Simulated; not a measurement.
# CH₄F₂O₂Si: a spread of methods and bases

How do the results and run time of CH₄F₂O₂Si respond when the settings are drawn wide?

Program: an electronic-structure code, Gaussian basis. Level of theory: the settings change from run to run. These are calculated values, not measurements.

## (1) The relaxed structure

The structure was relaxed beforehand with PBE0-D4 in a triple-zeta def2 set.

SMILES `O[SiH2]C(O)(F)F`, 10 atoms, charge 0, spin multiplicity 1.

Atoms are counted from 1 here; the program's logs count them from 0.

Bond lengths: O1–Si2 1.637 Å, O1–H7 0.959 Å, Si2–C3 1.927 Å, Si2–H8 1.476 Å, Si2–H9 1.484 Å, C3–O4 1.349 Å, C3–F5 1.379 Å, C3–F6 1.371 Å, O4–H10 0.968 Å. Angles: Si2–O1–H7 118.1°, O1–Si2–C3 110.1°, O1–Si2–H8 107.5°, O1–Si2–H9 113.0°, C3–Si2–H8 109.2°, C3–Si2–H9 104.8°, H8–Si2–H9 112.2°, Si2–C3–O4 112.7°, Si2–C3–F5 109.3°, Si2–C3–F6 110.5°, O4–C3–F5 109.7°, O4–C3–F6 110.2°, F5–C3–F6 104.1°, C3–O4–H10 109.0°.

As a file:

| atom | x (Å) | y (Å) | z (Å) |
| --- | --- | --- | --- |
| O1 | -1.0593 | -1.7471 | 0.3805 |
| Si2 | -0.1683 | -0.5127 | 0.9817 |
| C3 | 0.3463 | 0.6850 | -0.4378 |
| O4 | 1.1886 | 0.1122 | -1.3220 |
| F5 | -0.7836 | 1.1299 | -1.0919 |
| F6 | 0.9058 | 1.8254 | 0.0770 |
| H7 | -1.8658 | -1.5333 | -0.0913 |
| H8 | 1.0449 | -1.0961 | 1.5876 |
| H9 | -0.9216 | 0.3350 | 1.9384 |
| H10 | 1.3963 | 0.7505 | -2.0192 |

## (2) wB97X/aug-pcseg-2

Set apart from the defaults: high accuracy.

File in.yaml:

```yaml
crystal:
  periodic: [false, false, false]
  atoms:
    - {symbol: O, position_ang: [-1.059272, -1.747070, 0.380529]}
    - {symbol: Si, position_ang: [-0.168313, -0.512699, 0.981681]}
    - {symbol: C, position_ang: [0.346286, 0.685019, -0.437811]}
    - {symbol: O, position_ang: [1.188605, 0.112195, -1.321978]}
    - {symbol: F, position_ang: [-0.783616, 1.129912, -1.091852]}
    - {symbol: F, position_ang: [0.905804, 1.825435, 0.076992]}
    - {symbol: H, position_ang: [-1.865829, -1.533334, -0.091323]}
    - {symbol: H, position_ang: [1.044865, -1.096125, 1.587644]}
    - {symbol: H, position_ang: [-0.921557, 0.334958, 1.938428]}
    - {symbol: H, position_ang: [1.396328, 0.750509, -2.019209]}
basis:
  gaussian: {orbitals: aug-pcseg-2}
hamiltonian: {xc: {name: wB97X}}
accuracy: high
output: {forces: true}
```

Command:

```
> dft run in.yaml --threads 4 --pin off --events-out ev --progress --plain --max-ram 10444MiB
```

Output:

```text
Functional definition: wB97X
  name "wB97X"
  cite "Chai & Head-Gordon, J. Chem. Phys. 128, 084106 (2008) doi:10.1063/1.2834918"
  cite "Becke, J. Chem. Phys. 107, 8554 (1997) doi:10.1063/1.475007"
  parameter omega = 0.3/bohr
  parameter cx = 0.157706
  parameter cx1 = 0.726479
  parameter cx2 = 1.04760
  parameter cx3 = -5.70635
  parameter cx4 = 13.2794
  parameter css1 = -4.33879
  parameter css2 = 18.2308
  parameter css3 = -31.7430
  parameter css4 = 17.2901
  parameter cos1 = 2.37031
  parameter cos2 = -11.3995
  parameter cos3 = 6.58405
  parameter cos4 = -3.78132
  # The coefficients of nought are those of the uniform gas.
  exchange = spin_sum(e_x_unif_sr(omega)*poly(b97_u_x, 1 - cx, cx1, cx2, cx3, cx4)) + cx*exact_x_sr(omega)
      + exact_x_lr(omega)
  correlation = spin_sum(e_c_pw_same_spin*poly(b97_u_same, 1, css1, css2, css3, css4))
      + integral(e_c_pw_opposite_spin*poly(b97_u_opposite, 1, cos1, cos2, cos3, cos4))
5857 factors; integrals over basis functions are off by at most 3.2e-9 eV
860 factors; integrals over basis functions are off by at most 2.5e-9 eV
mean field evaluation 1: about -18504.0170 eV, gradient 6.9e1 eV
mean field evaluation 2: about -18502.8518 eV, gradient 7.6e1 eV
mean field evaluation 4: about -18511.2753 eV, gradient 2.6e0 eV
mean field evaluation 8: about -18511.4367 eV, gradient 1.5e-1 eV
mean field evaluation 16: about -18511.4367 eV, gradient 2.0e-4 eV
mean field -18511.43671058 eV, -680.2827516112 hartree, gradient 3.7e-8 eV, S^2 0.000000; 0 other end points of the search recorded, 0 dependent functions left out
the calculation of the forces begins
reference -18511.43670352 eV, -680.2827513519 hartree; 29, 29 occupied and 343, 343 virtual orbitals, 5857 factors
Total energy: -18511.43670352 eV, -680.2827513519 hartree
Atom 0 at    -1.059272    -1.747070     0.380529 Å, force    -0.183306     0.094948    -0.117985 eV/Å
Atom 1 at    -0.168313    -0.512699     0.981681 Å, force     0.085950     0.037284     0.120151 eV/Å
Atom 2 at     0.346286     0.685019    -0.437811 Å, force    -0.078738    -0.225155     0.214619 eV/Å
Atom 3 at     1.188605     0.112195    -1.321978 Å, force     0.128998     0.137555    -0.271188 eV/Å
Atom 4 at    -0.783616     1.129912    -1.091852 Å, force    -0.120244     0.059619    -0.098408 eV/Å
Atom 5 at     0.905804     1.825435     0.076992 Å, force     0.083501     0.146236     0.044841 eV/Å
Atom 6 at    -1.865829    -1.533334    -0.091323 Å, force     0.128403    -0.092547     0.076873 eV/Å
Atom 7 at     1.044865    -1.096125     1.587644 Å, force    -0.055116     0.044068    -0.039103 eV/Å
Atom 8 at    -0.921557     0.334958     1.938428 Å, force     0.032236    -0.047568    -0.058292 eV/Å
Atom 9 at     1.396328     0.750509    -2.019209 Å, force    -0.021683    -0.154439     0.128493 eV/Å
Dipole moment:    -0.105451     0.009809    -0.120012 e Å
```

It took 88 s on 4 threads of Arm Neoverse V2, shared host; peak memory 6.1 GiB.

Largest force 0.330 eV/Å, dipole 0.77 D.

## (3) HSE06/cc-pVDZ

Set apart from the defaults: atoms shaken by 0.03 Å, the search for lower states set to full.

File in.yaml:

```yaml
crystal:
  periodic: [false, false, false]
  atoms:
    - {symbol: O, position_ang: [-1.068585, -1.761058, 0.340474]}
    - {symbol: Si, position_ang: [-0.212644, -0.504979, 0.990464]}
    - {symbol: C, position_ang: [0.359464, 0.662319, -0.379257]}
    - {symbol: O, position_ang: [1.230282, 0.104182, -1.314358]}
    - {symbol: F, position_ang: [-0.781519, 1.121306, -1.098880]}
    - {symbol: F, position_ang: [0.963646, 1.788500, 0.077360]}
    - {symbol: H, position_ang: [-1.868516, -1.492107, -0.119102]}
    - {symbol: H, position_ang: [1.088477, -1.084062, 1.572121]}
    - {symbol: H, position_ang: [-0.907483, 0.296117, 2.012219]}
    - {symbol: H, position_ang: [1.389272, 0.697339, -1.983928]}
basis:
  gaussian: {orbitals: cc-pVDZ}
hamiltonian: {xc: {name: HSE06}}
scf: {lower_state_search: full}
```

The command is unchanged.

Output:

```text
Functional definition: HSE06
  name "HSE06"
  cite "Heyd, Scuseria & Ernzerhof, J. Chem. Phys. 118, 8207 (2003) doi:10.1063/1.1564060"
  cite "Krukau, Vydrov, Izmaylov & Scuseria, J. Chem. Phys. 125, 224106 (2006) doi:10.1063/1.2404663"
  cite "Heyd & Scuseria, J. Chem. Phys. 120, 7274 (2004) doi:10.1063/1.1668634"
  cite "Ernzerhof & Perdew, J. Chem. Phys. 109, 3313 (1998) doi:10.1063/1.476928"
  cite "Perdew, Burke & Ernzerhof, Phys. Rev. Lett. 77, 3865 (1996) doi:10.1103/PhysRevLett.77.3865"
  parent pbe
  parameter a = 0.25
  parameter omega = 0.11/bohr
  # The whole range is PBE's own exchange, as in plane waves. The composition of these papers is wPBEh.
  exchange = pbe_x - a*pbe_x_sr(omega) + a*exact_x_sr(omega)
  correlation = pbe_c
998 factors; integrals over basis functions are off by at most 1.2e-3 eV
95 factors; integrals over basis functions are off by at most 2.8e-7 eV
mean field evaluation 1: about -18487.6579 eV, gradient 6.2e1 eV
mean field evaluation 2: about -18487.8941 eV, gradient 6.2e1 eV
mean field evaluation 4: about -18493.8022 eV, gradient 1.1e1 eV
mean field evaluation 8: about -18494.0580 eV, gradient 1.1e0 eV
mean field evaluation 16: about -18494.0605 eV, gradient 1.6e-4 eV
mean field -18494.06049557 eV, -679.6441874878 hartree, gradient 2.8e-5 eV, S^2 0.000000; 0 other end points of the search recorded, 0 dependent functions left out
reference -18494.06052590 eV, -679.6441886022 hartree; 29, 29 occupied and 79, 79 virtual orbitals, 998 factors
Total energy: -18494.06052590 eV, -679.6441886022 hartree
```

Run time: 1.2 s. Hardware: 4 threads of Arm Neoverse V2, shared host.

## (4) wB97X/STO-3G

Options: charge +1, multiplicity 2, atoms shaken by 0.15 Å, finite nuclei, high accuracy.

File in.yaml:

```yaml
crystal:
  periodic: [false, false, false]
  atoms:
    - {symbol: O, position_ang: [-0.969746, -1.875688, 0.501957]}
    - {symbol: Si, position_ang: [-0.365183, -0.461106, 1.073516]}
    - {symbol: C, position_ang: [0.230311, 0.704525, -0.672349]}
    - {symbol: O, position_ang: [1.107543, 0.174203, -1.173831]}
    - {symbol: F, position_ang: [-0.521822, 1.019488, -0.848464]}
    - {symbol: F, position_ang: [0.700690, 1.730551, 0.079647]}
    - {symbol: H, position_ang: [-1.931266, -1.558384, 0.098357]}
    - {symbol: H, position_ang: [1.285084, -1.047956, 1.384784]}
    - {symbol: H, position_ang: [-0.726066, 0.347427, 1.934905]}
    - {symbol: H, position_ang: [1.582280, 0.528861, -1.916107]}
basis:
  gaussian: {orbitals: STO-3G, nuclear_model: gaussian}
total_charge: 1
magnetization: {spin_polarized: true, initial_magnetization: 1}
hamiltonian: {xc: {name: wB97X}}
accuracy: high
```

Launched as before.

Output:

```text
Functional definition: wB97X
  name "wB97X"
  cite "Chai & Head-Gordon, J. Chem. Phys. 128, 084106 (2008) doi:10.1063/1.2834918"
  cite "Becke, J. Chem. Phys. 107, 8554 (1997) doi:10.1063/1.475007"
  parameter omega = 0.3/bohr
  parameter cx = 0.157706
  parameter cx1 = 0.726479
  parameter cx2 = 1.04760
  parameter cx3 = -5.70635
  parameter cx4 = 13.2794
  parameter css1 = -4.33879
  parameter css2 = 18.2308
  parameter css3 = -31.7430
  parameter css4 = 17.2901
  parameter cos1 = 2.37031
  parameter cos2 = -11.3995
  parameter cos3 = 6.58405
  parameter cos4 = -3.78132
  # The coefficients of nought are those of the uniform gas.
  exchange = spin_sum(e_x_unif_sr(omega)*poly(b97_u_x, 1 - cx, cx1, cx2, cx3, cx4)) + cx*exact_x_sr(omega)
      + exact_x_lr(omega)
  correlation = spin_sum(e_c_pw_same_spin*poly(b97_u_same, 1, css1, css2, css3, css4))
      + integral(e_c_pw_opposite_spin*poly(b97_u_opposite, 1, cos1, cos2, cos3, cos4))
829 factors; integrals over basis functions are off by at most 4.6e-8 eV
242 factors; integrals over basis functions are off by at most 1.2e-9 eV
mean field evaluation 1: about -18220.3041 eV, gradient 3.2e1 eV
mean field evaluation 2: about -18222.6012 eV, gradient 3.0e1 eV
mean field evaluation 4: about -18227.6261 eV, gradient 1.3e0 eV
mean field evaluation 8: about -18227.6298 eV, gradient 8.5e-2 eV
mean field evaluation 16: about -18227.6300 eV, gradient 2.1e-4 eV
mean field -18227.62998815 eV, -669.8530469332 hartree, gradient 5.3e-8 eV, S^2 0.755431; 0 other end points of the search recorded, 0 dependent functions left out
reference -18227.62998622 eV, -669.8530468621 hartree; 29, 28 occupied and 9, 10 virtual orbitals, 829 factors
Total energy: -18227.62998622 eV, -669.8530468621 hartree
```

Wall time 8 s (4 threads of Arm Neoverse V2, shared host); peak memory 0.72 GiB.

⟨S²⟩ 0.755.

## (5) SPW92/ANO-RCC-VTZP

Set apart from the defaults: charge +1, multiplicity 2, the search for lower states set to off.

File in.yaml:

```yaml
crystal:
  periodic: [false, false, false]
  atoms:
    - {symbol: O, position_ang: [-1.059272, -1.747070, 0.380529]}
    - {symbol: Si, position_ang: [-0.168313, -0.512699, 0.981681]}
    - {symbol: C, position_ang: [0.346286, 0.685019, -0.437811]}
    - {symbol: O, position_ang: [1.188605, 0.112195, -1.321978]}
    - {symbol: F, position_ang: [-0.783616, 1.129912, -1.091852]}
    - {symbol: F, position_ang: [0.905804, 1.825435, 0.076992]}
    - {symbol: H, position_ang: [-1.865829, -1.533334, -0.091323]}
    - {symbol: H, position_ang: [1.044865, -1.096125, 1.587644]}
    - {symbol: H, position_ang: [-0.921557, 0.334958, 1.938428]}
    - {symbol: H, position_ang: [1.396328, 0.750509, -2.019209]}
basis:
  gaussian: {orbitals: ANO-RCC-VTZP}
total_charge: 1
magnetization: {spin_polarized: true, initial_magnetization: 1}
hamiltonian: {xc: {name: SPW92}}
scf: {lower_state_search: off}
```

Launched as before.

Output:

```text
Functional definition: SPW92
  name "SPW92"
  cite "Dirac, Proc. Camb. Phil. Soc. 26, 376 (1930) doi:10.1017/S0305004100016108"
  cite "Slater, Phys. Rev. 81, 385 (1951) doi:10.1103/PhysRev.81.385"
  cite "Perdew & Wang, Phys. Rev. B 45, 13244 (1992) doi:10.1103/PhysRevB.45.13244"
  exchange = slater_x
  correlation = pw_c
these checks for a lower state are left out or cut short: stability, starts, cluster_reference, orbital_swaps, neighbouring_geometries, increment
1646 factors; their error is unknown
mean field evaluation 1: about -18401.1624 eV, gradient 8.1e1 eV
mean field evaluation 2: about -18214.4419 eV, gradient 2.0e2 eV
mean field evaluation 4: about -18412.2766 eV, gradient 4.5e1 eV
mean field evaluation 8: about -18422.7703 eV, gradient 5.2e0 eV
mean field evaluation 16: about -18422.8871 eV, gradient 1.9e-1 eV
mean field -18422.88720147 eV, -677.0286171726 hartree, gradient 9.3e-6 eV, S^2 0.751525; 0 other end points of the search recorded, 0 dependent functions left out
reference -18422.88726722 eV, -677.0286195888 hartree; 29, 28 occupied and 211, 212 virtual orbitals, 1646 factors
Total energy: -18422.88726722 eV, -677.0286195888 hartree
Relativity: scalar
Checks for a lower state left out: stability, starts, cluster_reference, orbital_swaps, neighbouring_geometries, increment
```

Wall time 3.6 s (4 threads of Arm Neoverse V2, shared host); peak memory 0.49 GiB.

⟨S²⟩ 0.752.

[end of part 1 of 2]
